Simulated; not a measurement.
# Ta3N: a frozen normal mode, part 2 of 2

Aim: for Ta3N, trace the energy along mode 4.

DFT PBEsol, scalar-relativistic, plane waves, PAW.

### Step 10. At x = 0.350 Å

input.yaml

```yaml
crystal:
  lattice:
    - [3.0005045844, 0.0, 0.0]
    - [-1.5002522922, 2.5985131942, 0.0]
    - [0.0, 0.0, 7.4499251172]
  atoms:
    - { symbol: Ta, position: [0.1301028757, 0.0952419152, 0.5] }
    - { symbol: Ta, position: [0.270525731, 0.6206883107, 0.1725859884] }
    - { symbol: Ta, position: [0.6038590643, 0.2873549773, 0.8274140116] }
    - { symbol: "N", position: [-0.0579734826, -0.0424395348, 0.0] }
basis:
  ecutwfc: 420
kpoints:
  mp_grid: { grid: [18, 18, 8] }
hamiltonian:
  xc: pbesol
scf:
  occupations: { method: gaussian, width: 0.15 }
output:
  forces: true
  stress: true
  eigenvalues: true
  write_density: true
  write_potential: true
  elf: true
  volumetric_format: npy
```

Command:

```sh
$ dft run input.yaml --threads 2 --pin off --max-ram 5120MiB --backend cpu --events-out ev --progress --plain --runs-dir out
```

Standard output:

```text
Warning: RAYON_NUM_THREADS=2 ignored (pool sized by the plan → 2); use --threads N
Engine: dft, x86_64-unknown-linux-gnu
Pseudopotentials: kind: paw
Pseudopotential: Ta, paw, valence charge 13, recommended cutoff 420 eV (normal), Ta.paw
Pseudopotential: N, paw, valence charge 5, recommended cutoff 420 eV (normal), N.paw
Functional definition: PBEsol
  exchange = pbesol_x
  correlation = pbesol_c
Crystal: 4 atoms, lattice volume = 58.086 Å³
Basis set: ecut = 420 eV, 1093 PW (Γ), exchange–correlation on 48×48×100 points (8 copies of the dense FFT grid, shifted against one another)
Bands: 27, of which v1, the nominal top of the filled ones, is band 22 counted from 1 (21 counted from 0)
Symmetry: 1 space group operations
Space group: P1 (ITA 1), of the structure as read, at distance tolerance 3.9e-5 Å
k-points: 1300 of 2592 (time reversal used)
Non-local potential: Ta, projectors of the file, l = 0: 3, l = 1: 2, l = 2: 2, l = 3: 1
Non-local potential: N, projectors of the file, l = 0: 2, l = 1: 2, l = 2: 1
PAW form: soft (Blöchl's): semilocal exchange-correlation on the pseudo side does not see the compensation charge
PAW frozen core: Ta, regenerated for the run's functional, and the local potential with it (the file was generated under x = pbe(κ = 0.804, μ = 0.2195149727645171), c = pbe(β = 0.06672455060314922))
PAW frozen core: N, regenerated for the run's functional, and the local potential with it (the file was generated under x = pbe(κ = 0.804, μ = 0.2195149727645171), c = pbe(β = 0.06672455060314922))
PAW one-centre angular grid: Ta, 590 points (default); XC on 64 Gauss nodes
PAW one-centre angular grid: N, 110 points (default); XC on 64 Gauss nodes
Initial density: superposition of atomic densities (neutral atoms: chi_scale 0, normalization atom), corrected by the library's trained network
Initial wavefunctions: pseudopotential atomic-orbital guess
Functional: x = pbesol(κ = 0.804, μ = 0.12345679012345678), c = pbesol(β = 0.046)
SCF iter   1: F=—  HF=-29800.133433 eV  |F-HF|=—  |Δ(HF+E_count)|=         —  Δρ=1.05e-2  dr2=7.22e-2  ethr=1.77e-3  ⟨swp⟩=4.9  Hψ=144917  notcnv=0
preconditioner: auto → Kerker (q_TF=auto, 2.605 Å⁻¹)  [metal: Δε(μ)=0.000 eV  Ē_g=7.068 eV  σ=0.150 eV  W_gap=0.00  n_scr=24 (ndim 8)  ℏωp=21.8 eV  f_vac=0.000  D(μ)=2.71/eV (n_scr^D=24)]
SCF iter   2: F=—  HF=-29800.122605 eV  |F-HF|=—  |Δ(HF+E_count)|=   1.08e-2  Δρ=4.39e-3  dr2=6.72e-3  ethr=1.64e-4  ⟨swp⟩=1.3  Hψ=46049  notcnv=0
SCF iter   3: F=—  HF=-29800.121652 eV  |F-HF|=—  |Δ(HF+E_count)|=   9.53e-4  Δρ=2.07e-3  dr2=1.58e-3  ethr=1.53e-5  ⟨swp⟩=1.0  Hψ=35004  notcnv=0
SCF iter   4: F=—  HF=-29800.121329 eV  |F-HF|=—  |Δ(HF+E_count)|=   3.24e-4  Δρ=4.24e-4  dr2=1.30e-4  ethr=3.59e-6  ⟨swp⟩=2.2  Hψ=44889  notcnv=0
SCF iter   5: F=—  HF=-29800.121303 eV  |F-HF|=—  |Δ(HF+E_count)|=   2.54e-5  Δρ=1.35e-4  dr2=9.47e-6  ethr=2.94e-7  ⟨swp⟩=2.0  Hψ=45087  notcnv=0
SCF iter   6: F=—  HF=-29800.121297 eV  |F-HF|=—  |Δ(HF+E_count)|=   6.62e-6  Δρ=2.59e-5  dr2=1.03e-6  ethr=2.15e-8  ⟨swp⟩=2.0  Hψ=42715  notcnv=0
SCF iter   7: F=-29800.121296 eV  HF=-29800.121296 eV  |F-HF|=4.25e-8  |Δ(HF+E_count)|=   1.03e-7  Δρ=6.12e-6  dr2=5.24e-8  ethr=2.27e-10  ⟨swp⟩=7.6  Hψ=225964  notcnv=0
SCF 1 converged in 7 iterations: F = -29800.121296 eV  dr2 = 5.24e-8
SCF converged after 7 iterations
Free energy (F): -29800.121296 eV
Harris-Foulkes:  -29800.121296 eV  (|F-HF|=4.25e-8)
Internal energy: -29800.090228 eV  (E = F + TS)
E sigma→0 (E₀):  -29800.105762 eV
Entropy (-TS):   -0.031069 eV (-7.767 meV/atom)
Fermi energy:    19.321692 eV
--- Per-component energies (eV) ---
  E_band       = -278.852699
  E_kinetic    = 1233.091598
  E_local      = -1868.683332  (includes V_loc(G=0)·N_el)
  E_nonlocal   = 97.070615
  E_hartree    = 657.300776
  E_xc         = -712.082978
  E_vxc        = -689.529459  (∫ρ·V_xc dr)
  E_paw        = -24940.564055  (= ΣΔE_a)
  E_vpaw       = -365.401019  (= ΣTr[D̂ρ^β])
  E_aug_tail   = 0.000550  (compensation charges beyond the density's cutoff)
  E_ewald      = -4266.892441
  E_core_change = 0.669038  (= ΣΔE_core)
  E_smearing   = -0.031069  (= −TS)
  E_closure    = 0.000000  (closes the sum)
  Σ components = -29800.121296   (vs F -29800.121296, Δ=0.00e0)
--- Forces (eV/Å), atoms counted from 1 ---
  atom   1  Ta    -0.20060484    -0.12714999    -0.25642337
  atom   2  Ta    -0.20493481     0.10806391     0.35261455
  atom   3  Ta     0.51264671     0.13920210    -0.12818241
  atom   4  N     -0.10710106    -0.12010985     0.03218783
  max |Σ_I F_I| component: 1.97e-4 eV/Å
--- Stress (GPa, compression-positive) ---
        0.570471      -1.290416       6.241133
       -1.290416       0.072987      -0.431421
        6.241133      -0.431421       2.355095
  P = ⅓ Tr σ = 0.9995 GPa (9.995 kbar)
--- Band table (eV; the first three rows and the last of 1300) ---
  k-point 0: bands = ["-48.8326", "-48.7713", "-48.1768", "-15.7598", "-15.4681", "-15.0494", "-15.0418", "-14.9918", "-14.9851", "-14.5056", "-14.3058", "-14.2855", "2.0964", "10.5813", "12.6060", "13.6469", "13.6506", "15.8505", "17.9971", "18.5027", "18.8779", "18.9681", "19.6055", "19.7584", "20.6440", "21.0704", "21.2359"]
  k-point 1: bands = ["-48.8324", "-48.7714", "-48.1768", "-15.7875", "-15.4279", "-15.0492", "-15.0418", "-14.9927", "-14.9851", "-14.5174", "-14.3059", "-14.2858", "2.0996", "10.5377", "12.6808", "13.6466", "13.6508", "15.8237", "17.9613", "18.4056", "18.8816", "19.0041", "19.7003", "19.8058", "20.6425", "20.9504", "21.1690"]
  k-point 2: bands = ["-48.8321", "-48.7719", "-48.1768", "-15.8376", "-15.3448", "-15.0488", "-15.0419", "-14.9952", "-14.9853", "-14.5483", "-14.3060", "-14.2865", "2.1074", "10.4408", "12.8584", "13.6461", "13.6515", "15.7505", "17.8722", "18.2290", "18.9057", "19.0746", "19.9154", "19.9315", "20.5924", "20.7409", "20.9939"]
  k-point 1299: bands = ["-48.7688", "-48.7167", "-48.1237", "-15.9572", "-15.8149", "-15.4063", "-15.3966", "-15.2666", "-15.1507", "-14.9505", "-14.5136", "-14.4562", "2.9172", "10.7601", "12.5279", "13.4028", "15.2659", "15.6135", "16.4438", "17.8889", "18.1878", "19.5076", "19.8465", "21.4301", "22.3720", "23.3681", "23.8661"]
```

Run time: 93 s. Hardware: 2 threads of Intel Xeon at 2.70GHz, shared host; peak memory 1.7 GiB.

Density in a lattice plane of the grid's cell (edges 3.00 and 7.45 Å, at 0.095 of the third edge), which holds Ta.

Values in e/Å³, 12 rows by 6 columns:
```
1.12 0.78 0.77 1.43 0.88 0.73
0.29 0.40 2.19 4.01 2.54 0.49
0.25 0.33 0.94 1.91 1.06 0.32
0.30 0.39 0.37 0.33 0.27 0.24
2.15 3.11 1.23 0.32 0.26 0.46
4.48 3.65 3.27 0.41 0.28 1.17
2.23 3.09 1.18 0.25 0.21 0.44
0.32 0.36 0.26 0.20 0.19 0.22
0.26 0.28 0.28 0.26 0.23 0.23
0.31 0.29 0.29 0.32 0.28 0.28
1.14 0.71 0.31 0.22 0.29 0.65
3.07 1.69 0.44 0.24 0.39 1.49
```
Columns run along the first of these edges and rows up along the second, over one cell in 6 and 12 even steps from the bottom left corner. Atoms in the plane (fractional): Ta at (0.13, 0.50).

ELF in the same plane.

Values, 12 rows by 6 columns:
```
0.76 0.56 0.23 0.48 0.27 0.49
0.28 0.15 0.63 0.69 0.65 0.19
0.53 0.33 0.36 0.56 0.39 0.25
0.32 0.37 0.35 0.34 0.36 0.36
0.63 0.72 0.43 0.30 0.50 0.21
0.55 0.09 0.71 0.20 0.30 0.44
0.67 0.72 0.43 0.16 0.27 0.18
0.35 0.34 0.32 0.39 0.43 0.38
0.44 0.53 0.49 0.35 0.36 0.40
0.22 0.24 0.26 0.26 0.26 0.24
0.75 0.65 0.29 0.18 0.28 0.63
0.52 0.79 0.46 0.15 0.39 0.76
```
Columns run along the first of these edges and rows up along the second, over one cell in 6 and 12 even steps from the bottom left corner. Atoms in the plane (fractional): Ta at (0.13, 0.50).

Both are smooth fields of the valence electrons: close to the nuclei they are not physical.

Maxima of ELF outside the ion cores: 0.80 in the shell around N, 0.7 Å from N; 0.71 between the atoms, 1.7 Å from Ta.

### Step 11. Point x = 0.250 Å

input.yaml

```yaml
crystal:
  lattice:
    - [3.0005045844, 0.0, 0.0]
    - [-1.5002522922, 2.5985131942, 0.0]
    - [0.0, 0.0, 7.4499251172]
  atoms:
    - { symbol: Ta, position: [0.0929306255, 0.0680299395, 0.5] }
    - { symbol: Ta, position: [0.2884707602, 0.6338249838, 0.1725859884] }
    - { symbol: Ta, position: [0.6218040936, 0.3004916505, 0.8274140116] }
    - { symbol: "N", position: [-0.0414096305, -0.0303139534, 0.0] }
basis:
  ecutwfc: 420
kpoints:
  mp_grid: { grid: [18, 18, 8] }
hamiltonian:
  xc: pbesol
scf:
  occupations: { method: gaussian, width: 0.15 }
output:
  forces: true
  stress: true
  eigenvalues: true
```

Command:

```sh
$ dft run input.yaml --threads 2 --pin off --max-ram 5120MiB --backend cpu --events-out ev --progress --plain --runs-dir out
```

Standard output (excerpt; [...] marks lines left out):

```text
Warning: RAYON_NUM_THREADS=2 ignored (pool sized by the plan → 2); use --threads N
[...]
[... 4 set-up lines as earlier in the session ...]
[...]
Crystal: 4 atoms, lattice volume = 58.086 Å³
Basis set: ecut = 420 eV, 1093 PW (Γ), exchange–correlation on 48×48×100 points (8 copies of the dense FFT grid, shifted against one another)
Bands: 27, of which v1, the nominal top of the filled ones, is band 22 counted from 1 (21 counted from 0)
[... 2 set-up lines as earlier in the session ...]
k-points: 1300 of 2592 (time reversal used)
[...]
SCF iter   1: F=—  HF=-29800.159931 eV  |F-HF|=—  |Δ(HF+E_count)|=         —  Δρ=1.03e-2  dr2=7.65e-2  ethr=1.77e-3  ⟨swp⟩=4.9  Hψ=144854  notcnv=0
[...]
SCF iter   7: F=-29800.147299 eV  HF=-29800.147299 eV  |F-HF|=6.42e-8  |Δ(HF+E_count)|=   1.40e-7  Δρ=6.28e-6  dr2=7.42e-8  ethr=2.27e-10  ⟨swp⟩=4.3  Hψ=138063  notcnv=0
[...]
SCF converged after 7 iterations
Free energy (F): -29800.147299 eV
[...]
E sigma→0 (E₀):  -29800.130301 eV
Entropy (-TS):   -0.033996 eV (-8.499 meV/atom)
Fermi energy:    19.336490 eV
[...]
--- Forces (eV/Å), atoms counted from 1 ---
  atom   1  Ta    -0.09885418    -0.08831478    -0.11781784
  atom   2  Ta    -0.13659186     0.06563221     0.19443281
  atom   3  Ta     0.28221303     0.07492032    -0.08772463
  atom   4  N     -0.04676054    -0.05223199     0.01136293
[...]
--- Stress (GPa, compression-positive) ---
        0.121077      -0.946136       3.975593
       -0.946136       0.027947      -0.143416
        3.975593      -0.143416       1.594324
  P = ⅓ Tr σ = 0.5811 GPa (5.811 kbar)
--- Band table (eV; the first three rows and the last of 1300) ---
[... band rows left out ...]
[...]
```

Wall time 72 s (2 threads of Intel Xeon at 2.70GHz, shared host); peak memory 1.7 GiB.

### Step 12. At x = 0.150 Å

input.yaml

```yaml
crystal:
  lattice:
    - [3.0005045844, 0.0, 0.0]
    - [-1.5002522922, 2.5985131942, 0.0]
    - [0.0, 0.0, 7.4499251172]
  atoms:
    - { symbol: Ta, position: [0.0557583753, 0.0408179637, 0.5] }
    - { symbol: Ta, position: [0.3064157895, 0.646961657, 0.1725859884] }
    - { symbol: Ta, position: [0.6397491228, 0.3136283236, 0.8274140116] }
    - { symbol: "N", position: [-0.0248457783, -0.0181883721, 0.0] }
basis:
  ecutwfc: 420
kpoints:
  mp_grid: { grid: [18, 18, 8] }
hamiltonian:
  xc: pbesol
scf:
  occupations: { method: gaussian, width: 0.15 }
output:
  forces: true
  stress: true
  eigenvalues: true
```

Command:

```sh
$ dft run input.yaml --threads 2 --pin off --max-ram 5120MiB --backend cpu --events-out ev --progress --plain --runs-dir out
```

Standard output (excerpt; [...] marks lines left out):

```text
Warning: RAYON_NUM_THREADS=2 ignored (pool sized by the plan → 2); use --threads N
[...]
[... 4 set-up lines as earlier in the session ...]
[...]
Crystal: 4 atoms, lattice volume = 58.086 Å³
Basis set: ecut = 420 eV, 1093 PW (Γ), exchange–correlation on 48×48×100 points (8 copies of the dense FFT grid, shifted against one another)
Bands: 27, of which v1, the nominal top of the filled ones, is band 22 counted from 1 (21 counted from 0)
[... 2 set-up lines as earlier in the session ...]
k-points: 1300 of 2592 (time reversal used)
[...]
SCF iter   1: F=—  HF=-29800.177807 eV  |F-HF|=—  |Δ(HF+E_count)|=         —  Δρ=1.01e-2  dr2=7.65e-2  ethr=1.77e-3  ⟨swp⟩=4.9  Hψ=144621  notcnv=0
[...]
SCF iter   7: F=-29800.164930 eV  HF=-29800.164930 eV  |F-HF|=3.51e-8  |Δ(HF+E_count)|=   1.65e-7  Δρ=4.92e-6  dr2=4.21e-8  ethr=2.27e-10  ⟨swp⟩=4.2  Hψ=137389  notcnv=0
[...]
SCF converged after 7 iterations
Free energy (F): -29800.164930 eV
[...]
E sigma→0 (E₀):  -29800.146795 eV
Entropy (-TS):   -0.036270 eV (-9.068 meV/atom)
Fermi energy:    19.343929 eV
[...]
--- Forces (eV/Å), atoms counted from 1 ---
  atom   1  Ta    -0.07626580    -0.07521424    -0.03078067
  atom   2  Ta    -0.03830694     0.04274670     0.06317319
  atom   3  Ta     0.12469661     0.04336504    -0.03403570
  atom   4  N     -0.01012029    -0.01089417     0.00179116
[...]
--- Stress (GPa, compression-positive) ---
       -0.067985      -0.464040       1.703276
       -0.464040      -0.076100      -0.027897
        1.703276      -0.027896       0.842963
  P = ⅓ Tr σ = 0.2330 GPa (2.330 kbar)
--- Band table (eV; the first three rows and the last of 1300) ---
[... band rows left out ...]
[...]
```

Run time: 82 s. Hardware: 2 threads of Intel Xeon at 2.70GHz, shared host; peak memory 1.7 GiB.

### Step 13. At x = 0.050 Å

input.yaml

```yaml
crystal:
  lattice:
    - [3.0005045844, 0.0, 0.0]
    - [-1.5002522922, 2.5985131942, 0.0]
    - [0.0, 0.0, 7.4499251172]
  atoms:
    - { symbol: Ta, position: [0.0185861251, 0.0136059879, 0.5] }
    - { symbol: Ta, position: [0.3243608187, 0.6600983301, 0.1725859884] }
    - { symbol: Ta, position: [0.657694152, 0.3267649968, 0.8274140116] }
    - { symbol: "N", position: [-0.0082819261, -0.0060627907, 0.0] }
basis:
  ecutwfc: 420
kpoints:
  mp_grid: { grid: [18, 18, 8] }
hamiltonian:
  xc: pbesol
scf:
  occupations: { method: gaussian, width: 0.15 }
output:
  forces: true
  stress: true
  eigenvalues: true
```

Command:

```sh
$ dft run input.yaml --threads 2 --pin off --max-ram 5120MiB --backend cpu --events-out ev --progress --plain --runs-dir out
```

Standard output (excerpt; [...] marks lines left out):

```text
[...]
SCF converged after 7 iterations
Free energy (F): -29800.177456 eV
[...]
E sigma→0 (E₀):  -29800.159224 eV
Entropy (-TS):   -0.036463 eV (-9.116 meV/atom)
Fermi energy:    19.348811 eV
[...]
--- Forces (eV/Å), atoms counted from 1 ---
  atom   1  Ta    -0.03539060    -0.03538295    -0.00125139
  atom   2  Ta     0.00795427     0.01733116     0.00738792
  atom   3  Ta     0.02671249     0.01733232    -0.00617006
  atom   4  N      0.00072507     0.00072067     0.00004349
[...]
--- Stress (GPa, compression-positive) ---
       -0.053945      -0.059267       0.204775
       -0.059267      -0.054141      -0.000486
        0.204775      -0.000486       0.211750
  P = ⅓ Tr σ = 0.0346 GPa (0.346 kbar)
--- Band table (eV; the first three rows and the last of 1300) ---
  k-point 0: bands = ["-48.8118", "-48.7785", "-48.2208", "-15.7397", "-15.3936", "-15.0207", "-15.0202", "-14.9860", "-14.9856", "-14.5547", "-14.3555", "-14.3547", "2.1306", "10.6083", "12.5571", "13.6855", "13.6856", "15.7684", "17.9764", "18.8230", "18.8260", "18.9697", "19.6396", [...]
[...]
```

Wall time 68 s (2 threads of Intel Xeon at 2.70GHz, shared host); peak memory 1.7 GiB.

### Step 14. The scan collected

All points in order; energies are free energies above the reference cell:

```csv
x (Å),ΔE (meV/cell),force along the mode (eV/Å),pressure (GPa)
-0.400,78.8,0.488,1.2
-0.200,22.8,0.175,0.4
0.000,0.0,0.000,0.0
0.050,1.9,-0.074,0.0
0.100,7.1,-0.130,0.1
0.150,14.4,-0.159,0.2
0.250,32.1,-0.199,0.6
0.300,43.2,-0.253,0.8
0.350,58.1,-0.350,1.0
```

Not run, since symmetry makes them alike: 0.400 repeats -0.400, -0.300 repeats 0.300, 0.200 repeats -0.200, -0.100 repeats 0.100. Energy, pressure and gap are the same there.

### Step 15. Outcome

What follows sums up all 2 parts.

```
                                               quantity         value
                        harmonic wavenumber of the mode       40 cm⁻¹
     the same from the force at an amplitude of 0.050 Å       39 cm⁻¹
           step 5, run with same input (against step 4)  0.0 meV/atom
step 7, run with dr2_threshold 1.0e-08 (against step 6)  0.0 meV/atom
```

In words: The force at the smallest amplitude gives 39 cm⁻¹ against 40 cm⁻¹ from the phonon run, so the curve is close to a parabola there. The undisturbed cell stays the lowest of the sampled points. Spin-orbit coupling is left out for Ta.
